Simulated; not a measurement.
# Bi2Se3: a trial structure relaxed, part 2 of 3

Where does Bi2Se3 go from the start given, structure listed in a database for this formula (R-3m, No. 166)?

DFT PBE, scalar-relativistic, plane waves, PAW.

**3. Relaxing cell and atoms**

File input.yaml:

```yaml
crystal:
  lattice:
    - [2.0956832629, 1.209943296, 9.9762290674]
    - [-2.0956832629, 1.209943296, 9.9762290674]
    - [0.0, -2.419886592, 9.9762290674]
  atoms:
    - { symbol: Bi, position: [0.398435, 0.398435, 0.398435] }
    - { symbol: Bi, position: [0.601565, 0.601565, 0.601565] }
    - { symbol: Se, position: [0.0, 0.0, 0.0] }
    - { symbol: Se, position: [0.215715, 0.215715, 0.215715] }
    - { symbol: Se, position: [0.784285, 0.784285, 0.784285] }
basis:
  ecutwfc: 420
kpoints:
  mp_grid: { grid: [12, 12, 12] }
hamiltonian:
  xc: pbe
scf:
  occupations: { method: gaussian, width: 0.02 }
output:
  forces: true
  stress: true
  eigenvalues: true
relax:
  adjacent_minimum: "off"
  f_tol: 0.01
  max_steps: 80
  cell: { stress_tol: 0.05 }
```

Command:

```
$ dft run input.yaml --threads 1 --pin off --max-ram 2560MiB --backend cpu --events-out ev --progress --plain --runs-dir out
```

What it wrote:

```text
Warning: RAYON_NUM_THREADS=1 ignored (pool sized by the plan → 1); use --threads N
basis.fft_grid_basis auto: the FFT boxes are laid along the combinations [[1, 0, -1], [0, 1, -1], [0, 0, 1]] of the cell's own vectors, 4.191, 4.191 and 10.266 Å long. The dense box has 30×30×72 points. Along the cell's own vectors, as sized, it would have 72×72×72, 5.76 times as many. Of the 12 symmetry operations that the crystal satisfies within crystal.symmetry.tolerance (time reversal apart; of a slab, those that keep its plane) the dense box along the cell's own vectors carries 12, and the one as laid loses 8 of those. basis.fft_grid_basis: typed keeps the cell's own vectors: state it where this run's energies or levels are differenced outside the engine with another run's, or held beside a run that keeps those vectors.
Engine: dft, x86_64-unknown-linux-gnu
Pseudopotentials: kind: paw
Pseudopotential: Bi, paw, valence charge 15, recommended cutoff 420 eV (normal), Bi.paw
Pseudopotential: Se, paw, valence charge 16, recommended cutoff 420 eV (normal), Se.paw
Functional definition: PBE
  parameter kappa = 0.804
  parameter beta = 0.06672455060314922
  exchange = pbe_x(kappa = kappa, mu = beta*pi^2/3)
  correlation = pbe_c(beta = beta)
Crystal: 5 atoms, lattice volume = 151.778 Å³
Basis set: ecut = 420 eV, 2901 PW (Γ), FFT grids on a1−a3, a2−a3, a3, exchange–correlation on 60×60×144 points (8 copies of the dense FFT grid, shifted against one another)
Bands: 47, of which v1, the nominal top of the filled ones, is band 39 counted from 1 (38 counted from 0)
Symmetry: 12 space group operations
Space group: R-3m (ITA 166), of the structure as read, at distance tolerance 5.3e-5 Å
k-points: 189 of 1728
Non-local potential: Bi, projectors of the file, l = 0: 2, l = 1: 2, l = 2: 2, l = 3: 2
Non-local potential: Se, projectors of the file, l = 0: 2, l = 1: 2, l = 2: 3, l = 3: 1
PAW form: soft (Blöchl's): semilocal exchange-correlation on the pseudo side does not see the compensation charge
PAW one-centre angular grid: Bi, 590 points (default); XC on 64 Gauss nodes
PAW one-centre angular grid: Se, 590 points (default); XC on 64 Gauss nodes
Initial density: superposition of atomic densities (neutral atoms: chi_scale 0, normalization atom), corrected by the library's trained network
Initial wavefunctions: pseudopotential atomic-orbital guess
Functional: x = pbe(κ = 0.804, μ = 0.2195149727645171), c = pbe(β = 0.06672455060314922)
SCF iter   1: F=—  HF=-41202.288064 eV  |F-HF|=—  |Δ(HF+E_count)|=         —  Δρ=1.21e-3  dr2=3.38e-3  ethr=1.77e-3  ⟨swp⟩=7.7  Hψ=35512  notcnv=0  defer=10
preconditioner: auto → Resta (q_TF=auto, 2.442 Å⁻¹)  ε∞=4.0  [insulator: Δε(μ)=0.433 eV  Ē_g=9.177 eV  σ=0.020 eV  W_gap=1.00  n_scr=42 (ndim 8)  ℏωp=15.9 eV  f_vac=0.066  D(μ)=0.00/eV (n_scr^D=0)  ε∞_Penn≈4.0]
SCF iter   2: F=—  HF=-41202.286154 eV  |F-HF|=—  |Δ(HF+E_count)|=   1.91e-3  Δρ=5.57e-4  dr2=4.90e-4  ethr=4.33e-6  ⟨swp⟩=2.0  Hψ=18730  notcnv=0  defer=272
SCF iter   3: F=—  HF=-41202.286345 eV  |F-HF|=—  |Δ(HF+E_count)|=   1.92e-4  Δρ=2.45e-4  dr2=1.20e-4  ethr=6.28e-7  ⟨swp⟩=2.0  Hψ=12884  notcnv=0  defer=272
SCF iter   4: F=—  HF=-41202.286444 eV  |F-HF|=—  |Δ(HF+E_count)|=   9.86e-5  Δρ=9.64e-5  dr2=4.27e-5  ethr=1.54e-7  ⟨swp⟩=2.5  Hψ=13097  notcnv=0  defer=272
SCF iter   5: F=—  HF=-41202.286431 eV  |F-HF|=—  |Δ(HF+E_count)|=   1.33e-5  Δρ=4.73e-5  dr2=7.44e-6  ethr=5.48e-8  ⟨swp⟩=2.0  Hψ=10255  notcnv=0  defer=272
SCF iter   6: F=—  HF=-41202.286435 eV  |F-HF|=—  |Δ(HF+E_count)|=   3.86e-6  Δρ=1.57e-5  dr2=5.98e-7  ethr=9.54e-9  ⟨swp⟩=2.5  Hψ=15898  notcnv=0  defer=272
SCF iter   7: F=-41202.286435 eV  HF=-41202.286435 eV  |F-HF|=7.82e-8  |Δ(HF+E_count)|=   7.39e-7  Δρ=6.20e-6  dr2=8.45e-8  ethr=1.28e-10  ⟨swp⟩=8.6  Hψ=44495  notcnv=0
SCF 1 converged in 7 iterations: F = -41202.286435 eV  dr2 = 8.45e-8
relax step   1: F+E_penalty+E_count = -41202.28643541 eV  Δ(F+E_penalty+E_count) = +0.000e0 eV  max|allowed force component| = 7.842e-2 eV/Å  Δτ_max = 0.0000 Å  P = +0.040 GPa  Ω = 151.778 Å³  (7 SCF iters, dr2 threshold 1.00e-7 eV, accepted)
Crystal: 5 atoms, lattice volume = 155.684 Å³
Basis set: ecut = 420 eV, 3033 PW (Γ), FFT grids on a1−a3, a2−a3, a3, exchange–correlation on 60×60×144 points (8 copies of the dense FFT grid, shifted against one another)
Initial density: handed on by an earlier stage of this run
Initial wavefunctions: those handed on with the density
iter 1 solved again at ethr=5.54e-5 eV; its pass at ethr=3.10e-3 eV (dr2=4.32e-2 eV) is discarded
SCF iter   1: F=—  HF=-41202.295796 eV  |F-HF|=—  |Δ(HF+E_count)|=         —  Δρ=5.30e-3  dr2=4.22e-2  ethr=5.54e-5  ⟨swp⟩=3.0  Hψ=48353  notcnv=0
preconditioner: auto → Resta (q_TF=auto, 2.431 Å⁻¹)  ε∞=3.9  [insulator: Δε(μ)=0.599 eV  Ē_g=9.209 eV  σ=0.020 eV  W_gap=1.00  n_scr=42 (ndim 8)  ℏωp=15.7 eV  f_vac=0.099  D(μ)=0.00/eV (n_scr^D=0)  ε∞_Penn≈3.9]
SCF iter   2: F=—  HF=-41202.286633 eV  |F-HF|=—  |Δ(HF+E_count)|=   9.16e-3  Δρ=2.62e-3  dr2=8.25e-3  ethr=5.41e-5  ⟨swp⟩=3.0  Hψ=12369  notcnv=0
SCF iter   3: F=—  HF=-41202.285775 eV  |F-HF|=—  |Δ(HF+E_count)|=   8.58e-4  Δρ=9.56e-4  dr2=2.51e-3  ethr=1.06e-5  ⟨swp⟩=2.3  Hψ=16432  notcnv=0
SCF iter   4: F=—  HF=-41202.285779 eV  |F-HF|=—  |Δ(HF+E_count)|=   3.98e-6  Δρ=3.47e-4  dr2=2.29e-4  ethr=3.22e-6  ⟨swp⟩=2.2  Hψ=16746  notcnv=0
SCF iter   5: F=—  HF=-41202.285861 eV  |F-HF|=—  |Δ(HF+E_count)|=   8.27e-5  Δρ=8.88e-5  dr2=1.62e-5  ethr=2.94e-7  ⟨swp⟩=2.0  Hψ=15792  notcnv=0
SCF iter   6: F=—  HF=-41202.285861 eV  |F-HF|=—  |Δ(HF+E_count)|=   2.42e-7  Δρ=2.78e-5  dr2=1.76e-6  ethr=2.08e-8  ⟨swp⟩=2.0  Hψ=16254  notcnv=0
SCF iter   7: F=-41202.285863 eV  HF=-41202.285863 eV  |F-HF|=3.12e-7  |Δ(HF+E_count)|=   2.14e-6  Δρ=9.56e-6  dr2=2.59e-7  ethr=4.93e-10  ⟨swp⟩=6.9  Hψ=40228  notcnv=0
SCF 2 converged in 7 iterations: F = -41202.285863 eV  dr2 = 2.59e-7
relax step   2: F+E_penalty+E_count = -41202.28586341 eV  Δ(F+E_penalty+E_count) = +5.720e-4 eV  max|allowed force component| = 1.252e-1 eV/Å  Δτ_max = 0.1195 Å  P = +0.329 GPa  Ω = 155.684 Å³  energy of the carried Pulay correction = -4.992e-4 eV  (7 SCF iters, dr2 threshold 3.84e-7 eV, rejected (line search))
Crystal: 5 atoms, lattice volume = 153.993 Å³
Basis set: ecut = 420 eV, 2967 PW (Γ), FFT grids on a1−a3, a2−a3, a3, exchange–correlation on 60×60×144 points (8 copies of the dense FFT grid, shifted against one another)
iter 1 solved again at ethr=1.62e-5 eV; its pass at ethr=3.10e-3 eV (dr2=1.27e-2 eV) is discarded
SCF iter   1: F=—  HF=-41202.294591 eV  |F-HF|=—  |Δ(HF+E_count)|=         —  Δρ=2.76e-3  dr2=1.28e-2  ethr=1.62e-5  ⟨swp⟩=2.6  Hψ=45559  notcnv=0
preconditioner: auto → Resta (q_TF=auto, 2.436 Å⁻¹)  ε∞=4.0  [insulator: Δε(μ)=0.477 eV  Ē_g=9.178 eV  σ=0.020 eV  W_gap=1.00  n_scr=42 (ndim 8)  ℏωp=15.8 eV  f_vac=0.083  D(μ)=0.00/eV (n_scr^D=0)  ε∞_Penn≈4.0]
SCF iter   2: F=—  HF=-41202.291873 eV  |F-HF|=—  |Δ(HF+E_count)|=   2.72e-3  Δρ=1.40e-3  dr2=2.59e-3  ethr=1.62e-5  ⟨swp⟩=2.1  Hψ=11568  notcnv=0
SCF iter   3: F=—  HF=-41202.291555 eV  |F-HF|=—  |Δ(HF+E_count)|=   3.18e-4  Δρ=5.56e-4  dr2=7.26e-4  ethr=3.32e-6  ⟨swp⟩=3.0  Hψ=17663  notcnv=0
SCF iter   4: F=—  HF=-41202.291552 eV  |F-HF|=—  |Δ(HF+E_count)|=   3.09e-6  Δρ=1.93e-4  dr2=6.82e-5  ethr=9.30e-7  ⟨swp⟩=2.5  Hψ=14657  notcnv=0
SCF iter   5: F=—  HF=-41202.291550 eV  |F-HF|=—  |Δ(HF+E_count)|=   2.19e-6  Δρ=4.80e-5  dr2=5.79e-6  ethr=8.74e-8  ⟨swp⟩=2.0  Hψ=14364  notcnv=0
SCF iter   6: F=—  HF=-41202.291545 eV  |F-HF|=—  |Δ(HF+E_count)|=   5.51e-6  Δρ=1.62e-5  dr2=5.68e-7  ethr=7.42e-9  ⟨swp⟩=2.0  Hψ=14364  notcnv=0
SCF iter   7: F=—  HF=-41202.291545 eV  |F-HF|=—  |Δ(HF+E_count)|=   5.31e-7  Δρ=5.62e-6  dr2=6.93e-8  ethr=7.28e-10  ⟨swp⟩=2.0  Hψ=14421  notcnv=0
SCF iter   8: F=—  HF=-41202.291545 eV  |F-HF|=—  |Δ(HF+E_count)|=   9.38e-8  Δρ=1.47e-6  dr2=4.61e-9  ethr=8.89e-11  ⟨swp⟩=2.0  Hψ=16254  notcnv=0
SCF iter   9: F=—  HF=-41202.291545 eV  |F-HF|=—  |Δ(HF+E_count)|=   6.37e-9  Δρ=6.20e-7  dr2=9.14e-10  ethr=5.91e-12  ⟨swp⟩=2.0  Hψ=16254  notcnv=0
SCF iter  10: F=—  HF=-41202.291545 eV  |F-HF|=—  |Δ(HF+E_count)|=   1.83e-9  Δρ=2.48e-7  dr2=1.93e-10  ethr=1.17e-12  ⟨swp⟩=2.0  Hψ=16254  notcnv=0
SCF iter  11: F=-41202.291545 eV  HF=-41202.291545 eV  |F-HF|=1.46e-11  |Δ(HF+E_count)|=  3.93e-10  Δρ=7.75e-8  dr2=2.02e-11  ethr=1.00e-12  ⟨swp⟩=5.0  Hψ=31348  notcnv=0
SCF 3 converged in 11 iterations: F = -41202.291545 eV  dr2 = 2.02e-11
relax step   3: F+E_penalty+E_count = -41202.29154524 eV  Δ(F+E_penalty+E_count) = -5.110e-3 eV  max|allowed force component| = 3.728e-3 eV/Å  Δτ_max = 0.0581 Å  P = +0.068 GPa  Ω = 153.993 Å³  energy of the carried Pulay correction = -2.847e-4 eV  (11 SCF iters, accepted)
[... 12 lines left out ...]
relax step   4: F+E_penalty+E_count = -41202.29371529 eV  Δ(F+E_penalty+E_count) = -2.170e-3 eV  max|allowed force component| = 2.285e-2 eV/Å  Δτ_max = 0.0450 Å  P = +0.073 GPa  Ω = 155.851 Å³  energy of the carried Pulay correction = -5.204e-4 eV  (7 SCF iters, dr2 threshold 1.56e-7 eV, accepted)
[... 12 lines left out ...]
relax step   5: F+E_penalty+E_count = -41202.29519623 eV  Δ(F+E_penalty+E_count) = -1.481e-3 eV  max|allowed force component| = 1.970e-2 eV/Å  Δτ_max = 0.0444 Å  P = +0.050 GPa  Ω = 157.862 Å³  energy of the carried Pulay correction = -7.722e-4 eV  (7 SCF iters, dr2 threshold 1.72e-7 eV, accepted)
[... 12 lines left out ...]
relax step   6: F+E_penalty+E_count = -41202.29557524 eV  Δ(F+E_penalty+E_count) = -3.790e-4 eV  max|allowed force component| = 4.850e-3 eV/Å  Δτ_max = 0.0265 Å  P = +0.015 GPa  Ω = 159.169 Å³  energy of the carried Pulay correction = -9.341e-4 eV  (7 SCF iters, dr2 threshold 6.45e-8 eV, accepted)
[... 14 lines left out ...]
relax step   7: F+E_penalty+E_count = -41202.29556171 eV  Δ(F+E_penalty+E_count) = +1.354e-5 eV  max|allowed force component| = 1.438e-4 eV/Å  Δτ_max = 0.0096 Å  P = +0.003 GPa  Ω = 159.649 Å³  energy of the carried Pulay correction = -9.933e-4 eV  (10 SCF iters, accepted)
Basis set: ecut = 420 eV, 3071 PW (Γ), FFT grids on a1−a3, a2−a3, a3, exchange–correlation on 60×60×150 points (8 copies of the dense FFT grid, shifted against one another)
Initial wavefunctions: pseudopotential atomic-orbital guess (no wavefunctions were taken with the density)
iter 1 solved again at ethr=1.79e-7 eV; its pass at ethr=3.10e-3 eV (dr2=1.40e-4 eV) is discarded
SCF iter   1: F=—  HF=-41202.275419 eV  |F-HF|=—  |Δ(HF+E_count)|=         —  Δρ=6.96e-4  dr2=2.58e-5  ethr=1.79e-7  ⟨swp⟩=3.2  Hψ=62192  notcnv=0
preconditioner: auto → Resta (q_TF=auto, 2.421 Å⁻¹)  ε∞=3.9  [insulator: Δε(μ)=0.704 eV  Ē_g=9.171 eV  σ=0.020 eV  W_gap=1.00  n_scr=44 (ndim 8)  ℏωp=15.6 eV  f_vac=0.123  D(μ)=0.00/eV (n_scr^D=0)  ε∞_Penn≈3.9]
SCF iter   2: F=—  HF=-41202.290383 eV  |F-HF|=—  |Δ(HF+E_count)|=   1.50e-2  Δρ=3.51e-4  dr2=7.01e-6  ethr=3.31e-8  ⟨swp⟩=3.0  Hψ=13749  notcnv=0
SCF iter   3: F=—  HF=-41202.295568 eV  |F-HF|=—  |Δ(HF+E_count)|=   5.18e-3  Δρ=1.31e-4  dr2=1.58e-6  ethr=8.99e-9  ⟨swp⟩=2.1  Hψ=11996  notcnv=0
SCF iter   4: F=—  HF=-41202.296448 eV  |F-HF|=—  |Δ(HF+E_count)|=   8.80e-4  Δρ=2.14e-5  dr2=5.03e-7  ethr=2.02e-9  ⟨swp⟩=2.0  Hψ=14469  notcnv=0
SCF iter   5: F=—  HF=-41202.296468 eV  |F-HF|=—  |Δ(HF+E_count)|=   2.04e-5  Δρ=7.10e-6  dr2=7.70e-8  ethr=6.45e-10  ⟨swp⟩=2.0  Hψ=16254  notcnv=0
SCF iter   6: F=—  HF=-41202.296470 eV  |F-HF|=—  |Δ(HF+E_count)|=   2.04e-6  Δρ=1.91e-6  dr2=1.10e-8  ethr=9.87e-11  ⟨swp⟩=2.0  Hψ=16254  notcnv=0
SCF iter   7: F=—  HF=-41202.296470 eV  |F-HF|=—  |Δ(HF+E_count)|=   9.62e-8  Δρ=6.11e-7  dr2=1.28e-9  ethr=1.41e-11  ⟨swp⟩=2.0  Hψ=10875  notcnv=0
SCF iter   8: F=—  HF=-41202.296470 eV  |F-HF|=—  |Δ(HF+E_count)|=   4.67e-9  Δρ=2.32e-7  dr2=1.36e-10  ethr=1.64e-12  ⟨swp⟩=2.0  Hψ=14365  notcnv=0
SCF iter   9: F=-41202.296470 eV  HF=-41202.296470 eV  |F-HF|=6.55e-11  |Δ(HF+E_count)|=  3.93e-10  Δρ=8.19e-8  dr2=2.05e-11  ethr=1.00e-12  ⟨swp⟩=5.0  Hψ=31081  notcnv=0
SCF 8 converged in 9 iterations: F = -41202.296470 eV  dr2 = 2.05e-11
relax step   8: F+E_penalty+E_count = -41202.29647026 eV  Δ(F+E_penalty+E_count) = -9.086e-4 eV  max|allowed force component| = 1.107e-4 eV/Å  Δτ_max = 0.0000 Å  P = +0.000 GPa  Ω = 159.649 Å³  stress off target by 1.26e-4 GPa  SCF on the basis re-selected at this cell (its energy is not comparable with the rows above)  (9 SCF iters)
basis re-selected at this cell: Δ(F+E_penalty+E_count) = -9.086e-4 eV, ΔP = -0.003 GPa vs the last step (what re-selecting the basis moved, of the pressure what is left beyond the Pulay correction that the steps carried, after the strain that the cell walked since its last selection, with what the two solves' SCF thresholds leave and, on support functions, any second-order correction that the steps lacked; it is no measure of the basis error at this ecutwfc). The dense FFT grid was sized anew with the basis: this SCF ran on 30×30×75 points, the steps before it on 30×30×72, so part of this shift can come from that change (see relax.cell in the input reference). This SCF's stress stands 1.26e-4 GPa from its target on what of the cell is left free (relax.cell.stress_tol is 5.00e-2 GPa) and its largest allowed force component is 1.11e-4 eV/Å (relax.f_tol is 1.00e-2 eV/Å): within both
SCF converged after 9 iterations
Free energy (F): -41202.296470 eV
Harris-Foulkes:  -41202.296470 eV  (|F-HF|=6.55e-11)
Internal energy: -41202.296470 eV  (E = F + TS)
E sigma→0 (E₀):  -41202.296470 eV
Fermi energy:    7.310028 eV
--- Per-component energies (eV) ---
  E_band       = -1460.574324
  E_kinetic    = 954.867772
  E_local      = -11640.126633  (includes V_loc(G=0)·N_el)
  E_nonlocal   = -663.334074
  E_hartree    = 5192.905161
  E_xc         = -615.433803
  E_vxc        = -582.703879  (∫ρ·V_xc dr)
  E_paw        = -27059.309562  (= ΣΔE_a)
  E_vpaw       = 84.914931  (= ΣTr[D̂ρ^β])
  E_aug_tail   = -0.002601  (compensation charges beyond the density's cutoff)
  E_ewald      = -7371.862730
  E_smearing   = -0.000000  (= −TS)
  E_closure    = -0.000000  (closes the sum)
  Σ components = -41202.296470   (vs F -41202.296470, Δ=0.00e0)
--- Forces (eV/Å), atoms counted from 1 ---
  atom   1  Bi     0.00000000     0.00000000     0.00000028
  atom   2  Bi    -0.00000000    -0.00000000    -0.00000028
  atom   3  Se    -0.00000000     0.00000000    -0.00000000
  atom   4  Se     0.00000000     0.00000000     0.00011068
  atom   5  Se    -0.00000000    -0.00000000    -0.00011068
  max |Σ_I F_I| component: 4.63e-18 eV/Å
--- Stress (GPa, compression-positive) ---
        0.000126       0.000000       0.000000
        0.000000       0.000126      -0.000000
        0.000000      -0.000000      -0.000064
  P = ⅓ Tr σ = 0.0001 GPa (0.001 kbar)
--- Band table (eV; the first three rows and the last of 189) ---
  k-point 0: bands = ["-39.8386", "-39.8386", "-39.8386", "-39.8386", "-39.8242", "-39.8242", "-39.8242", "-39.8242", "-39.8183", "-39.8183", "-39.7554", "-39.7470", "-39.7470", "-39.7170", "-39.7170", "-15.7049", "-15.7049", "-15.7036", "-15.7036", "-15.6968", "-15.6948", "-15.6867", "-15.6867", "-15.6845", "-15.6845", "-6.6836", "-6.1594", "-5.1166", "-2.1916", "-1.2291", "5.3388", "5.6210", "5.6210", "5.6848", "5.7881", "5.7881", "6.2376", "6.2376", "6.9177", "7.6613", "8.9510", "8.9510", "9.4611", "9.9837", "9.9837", "13.3181", "13.7150"]
  k-point 1: bands = ["-39.8386", "-39.8386", "-39.8386", "-39.8386", "-39.8242", "-39.8242", "-39.8242", "-39.8242", "-39.8183", "-39.8183", "-39.7554", "-39.7470", "-39.7470", "-39.7170", "-39.7170", "-15.7056", "-15.7041", "-15.7034", "-15.7021", "-15.6960", "-15.6939", "-15.6877", "-15.6870", "-15.6853", "-15.6845", "-6.6238", "-6.1050", "-5.0866", "-2.2170", "-1.3149", "4.9120", "5.1322", "5.4156", "5.6158", "5.7596", "5.9524", "6.2265", "6.2441", "6.8967", "8.1414", "8.8185", "9.0926", "9.6796", "10.0471", "10.0532", "13.3534", "13.8125"]
  k-point 2: bands = ["-39.8386", "-39.8386", "-39.8386", "-39.8386", "-39.8242", "-39.8242", "-39.8242", "-39.8242", "-39.8183", "-39.8182", "-39.7553", "-39.7470", "-39.7470", "-39.7170", "-39.7170", "-15.7079", "-15.7060", "-15.6994", "-15.6980", "-15.6937", "-15.6916", "-15.6897", "-15.6876", "-15.6872", "-15.6846", "-6.4471", "-5.9465", "-5.0044", "-2.3060", "-1.5636", "4.1767", "4.6707", "4.9291", "5.0678", "5.5311", "6.0032", "6.2625", "6.4388", "6.6823", "8.5585", "9.1971", "9.3741", "9.5679", "10.2655", "10.6850", "12.7985", "13.6339"]
  k-point 188: bands = ["-39.8386", "-39.8386", "-39.8386", "-39.8386", "-39.8242", "-39.8242", "-39.8242", "-39.8242", "-39.8183", "-39.8183", "-39.7554", "-39.7470", "-39.7470", "-39.7170", "-39.7170", "-15.7049", "-15.7049", "-15.7036", "-15.7036", "-15.6968", "-15.6948", "-15.6867", "-15.6867", "-15.6845", "-15.6845", "-6.6553", "-6.2225", "-5.0567", "-2.3002", "-1.1304", "5.0864", "5.6020", "5.6020", "5.8329", "5.8329", "6.0823", "6.2030", "6.2030", "6.6654", "7.7879", "9.0191", "9.0191", "9.4224", "9.9051", "9.9051", "13.3817", "13.9325"]
--- Relaxed structure (7 steps of the walk, 6 accepted, 1 SCFs on fresh bases) ---
  F+E_penalty+E_count = -41202.29647026 eV   max|allowed force component| = 1.107e-4 eV/Å   (the final SCF, on the basis selected at the relaxed cell)
  cell:  # Å, volume = 159.6494 Å³
    - [2.094582323801059, 1.2093076684863735, 10.504652316912887]
    - [-2.094582323801059, 1.2093076684863735, 10.504652316912887]
    - [1.2921494668765212e-33, -2.418615336972747, 10.504652316912887]
  atoms:
    - { symbol: Bi, position: [0.39525437408891095, 0.39525437408891095, 0.39525437408891095] }
    - { symbol: Bi, position: [0.6047456259110892, 0.6047456259110892, 0.6047456259110892] }
    - { symbol: Se, position: [6.955427603985089e-20, 6.955427603985088e-20, 6.955427603985065e-20] }
    - { symbol: Se, position: [0.221848185449967, 0.221848185449967, 0.221848185449967] }
    - { symbol: Se, position: [0.7781518145500331, 0.7781518145500331, 0.7781518145500331] }
```

It took 16 min on 1 thread of Intel Xeon Platinum 8259CL at 2.50GHz (Skylake/Cascade Lake), shared host; peak memory 1.2 GiB.

Relaxation path:

```
step  energy from step 1 (eV/cell)  largest force component (eV/Å)  pressure (GPa)  volume (Å³)
   1                        0.0000                          0.0784            0.04       151.78
   2                        0.0006                          0.1252            0.33       155.68
   3                       -0.0051                          0.0037            0.07       153.99
   4                       -0.0073                          0.0228            0.07       155.85
   5                       -0.0088                          0.0197            0.05       157.86
   6                       -0.0091                          0.0049            0.02       159.17
   7                       -0.0091                          0.0001            0.00       159.65
   8                       -0.0100                          0.0001            0.00       159.65
```

Step 1 is the start. Step 8 repeats the geometry before it on a plane-wave basis chosen anew for that cell, so its energy need not be comparable with the rows above. Step 2 was tried and not accepted.

Lengths and angles in the start's conventional setting:

|  | before | after | change |
| --- | --- | --- | --- |
| a (Å) | 4.191 | 4.189 | -0.1 % |
| b (Å) | 4.191 | 4.189 | -0.1 % |
| c (Å) | 29.929 | 31.514 | +5.3 % |
| volume (Å³/atom) | 30.36 | 31.93 | +5.2 % |
| shortest distance (Å) | 2.886 | 2.879 | -0.2 % |
| space group (0.01 Å) | R-3m | R-3m | same |

The run keeps the 12 symmetry operations of the start, so it could not have lowered the symmetry.

(Continued in part 3 of 3.)
